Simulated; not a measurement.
Runs of the program on MgTi. Symmetry: P-6m2, No. 187, hexagonal system. Conventional cell: a = 2.894 Å, b = 2.894 Å, c = 5.259 Å, α = 90.00°, β = 90.00°, γ = 120.00°. Ti (site symmetry -6m2) has 6 Ti at 2.89 Å and 6 Mg at 3.12 Å as nearest neighbours. Around Mg (site symmetry -6m2) lie 6 Mg at 2.89 Å and 6 Ti at 3.12 Å. The cell comes from a database or a generator and needn't be the stable form of this composition.

```csv
level,cutoff (eV),gap on the mesh (eV),pressure (GPa)
r2SCAN,500,none,0.1
LDA,420,none,(a)
PBE0,420,none,-0.5
HSE06,420,none,(b)
r2SCAN0,500,none,-0.7
PBEsol,420,none,-1.7
```

Alike in all rows: task projected density of states; potentials or basis built-in PAW; no spin polarisation; cell as given; k mesh 6 × 6 × 3; smearing fermi-dirac 0.05 eV; the mesh is coarse, so values aren't converged.

**Question.** Fill in the values left out.

**Answer.** (a) -4.6; (b) -0.3.

Caveats: all runs use coarse meshes; the PAW data sets come from PBE, with cores solved anew for the run's functional, which leaves a small shift of forces and pressure; the density of states is complete only up to the lowest level of the last band computed; the thresholds are loose for stress (some runs).

A gap of «none» marks a metal or a gap under the smearing width.

Runs at the PBE level aren't shown here.

Timing: 6 timed runs behind this (inputs of 2 atoms) needed 1.4 to 23 s of wall time each (median 7.2 s), on 2 threads of Arm Neoverse V2. Launch command: `dft run input.yaml --threads 2 --pin off --max-ram 5632MiB --backend cpu --events-out ev --progress --plain --runs-dir out`. The hosts were shared, so the times are rough. The program was a development build.
